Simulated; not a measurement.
# Si2W: how the settings move a single-point run

Question: which choices in the input matter for Si2W?

Computed with an electronic-structure code (reference: DFT, PBE, PAW with the program's default frozen-core files, scalar-relativistic, unless a step's input says otherwise).

**1. Starting point**

It takes space group I4/mmm (No. 139, tetragonal). Conventional cell: a = 3.229 Å, b = 3.229 Å, c = 7.868 Å, α = 90.00°, β = 90.00°, γ = 90.00°. Si (site symmetry 4mm) is surrounded by 5 Si at 2.60 to 2.64 Å and 5 W at 2.63 Å. W (site symmetry 4/mmm) is surrounded by 10 Si at 2.63 Å.

Coordinates:

```
CELL_PARAMETERS angstrom
-1.61445 1.61445 3.93387
1.61445 -1.61445 3.93387
1.61445 1.61445 -3.93387
ATOMIC_POSITIONS crystal
Si 0.33452 0.33452 0.00000
Si 0.66548 0.66548 0.00000
W 0.00000 0.00000 0.00000
```

**2. Baseline**

Contents of input.yaml:

```yaml
crystal:
  lattice:
    - [-1.6144470994, 1.6144470994, 3.9338689186]
    - [1.6144470994, -1.6144470994, 3.9338689186]
    - [1.6144470994, 1.6144470994, -3.9338689186]
  atoms:
    - { symbol: Si, position: [0.3345181044, 0.3345181044, 0.0] }
    - { symbol: Si, position: [0.6654818956, 0.6654818956, 0.0] }
    - { symbol: W, position: [0.0, 0.0, 0.0] }
kpoints:
  mp_grid: { grid: [16, 16, 16] }
scf:
  occupations: { method: fermi_dirac, width: 0.05 }
hamiltonian:
  xc: pbe
  pseudopotentials: { kind: paw }
output:
  forces: true
  stress: true
  eigenvalues: true
  efg: { contact_densities: true }
  populations: true
  write_density: true
  write_potential: true
  elf: true
  volumetric_format: npy
```

Run with:

```sh
$ dft run input.yaml --threads 1 --pin off --max-ram 3072MiB --backend cpu --events-out ev --progress --plain --runs-dir out
```

**3. Changing settings: mp_grid.grid [20, 20, 20], ecutwfc 450 eV**

input.yaml, as its differences from that of step 2:

```diff
@@ -10,3 +10,3 @@
 kpoints:
-  mp_grid: { grid: [16, 16, 16] }
+  mp_grid: { grid: [20, 20, 20] }
 scf:
@@ -22,5 +22,3 @@
   populations: true
-  write_density: true
-  write_potential: true
-  elf: true
-  volumetric_format: npy
+basis:
+  ecutwfc: "450 eV"
```

**Question.** What will these runs give? Wanted: for each run, ending; energy change; pressure; gap; force.

As calculated:

```tsv
run	ending	energy change	pressure (GPa)	gap (eV)	force (eV/Å)	cycles	time
reference	converged	0	0.0	0.00	0.00	6	17 s
1: mp_grid.grid [20, 20, 20], ecutwfc 450 eV	converged	-0.3 meV/atom	0.0	0.00	0.01	6	29 s
```

Times don't compare one to one where runs were asked for different outputs or read a saved state (see the inputs); cycles may leave out searches for a lower state.

Residual by cycle in the longest SCF loop of each run; runs are numbered as in the table. The quantity is the density residual dr2, in eV.

```tsv
cycle	reference	run 1
1	0.00192	0.00182
2	7.4e-4	7.0e-4
3	2.1e-5	2.2e-5
4	1.9e-6	1.9e-6
5	1.1e-7	1.1e-7
6	2.9e-9	2.9e-9
```

What this shows: Changing the k-point mesh and cutoff leaves the energy as it was (-0.3 meV/atom). The reference has no spin polarisation; with W present, a magnetic state may lie lower.

**Sources of the measured values.**

The tetragonal phase of WSi₂ has space group I4/mmm and is distinct from the hexagonal form known from thin films. Powder X-ray diffraction on Czochralski-grown material gives a = 3.21395 Å and c = 7.83128 Å [1]. Thermal expansion between 0 K and room temperature lengthens the axes of this silicide by roughly 0.1 %, far more than the last digits quoted, and zero-point motion adds an expansion of similar order.

Shubnikov–de Haas oscillations in a Czochralski single crystal, at 2 K with the field along c, show a beating pattern. Fourier analysis resolves it into frequencies of 966 T (β₁) and 1068 T (β₂), both assigned to a dumbbell-shaped hole pocket [1]. By the Onsager relation these correspond to extremal cross-sections of about 0.09 and 0.10 Å⁻². A further, slow component is labelled β₂ − β₁ and lies close to the difference of the two, 102 T [1].

The temperature dependence of the oscillation amplitude gives cyclotron masses of 0.22 m₀ for β₁ and 0.23 m₀ for β₂ [1]. These masses include the enhancement by electron–phonon coupling, which raises them above the bare band masses of a static-lattice calculation.

Sources

[1] "Giant magnetoresistance, Fermi surface topology, Shoenberg effect and vanishing quantum oscillations in type-II Dirac semimetal candidates MoSi$_2$ and WSi$_2$" (2022, arXiv:2202.05362)

Of two timed runs behind this (inputs of 3 atoms), the shorter took 17 s of wall time and the longer 29 s, on one thread of Arm Neoverse V1. The hosts were shared with other jobs. The program was a development build.
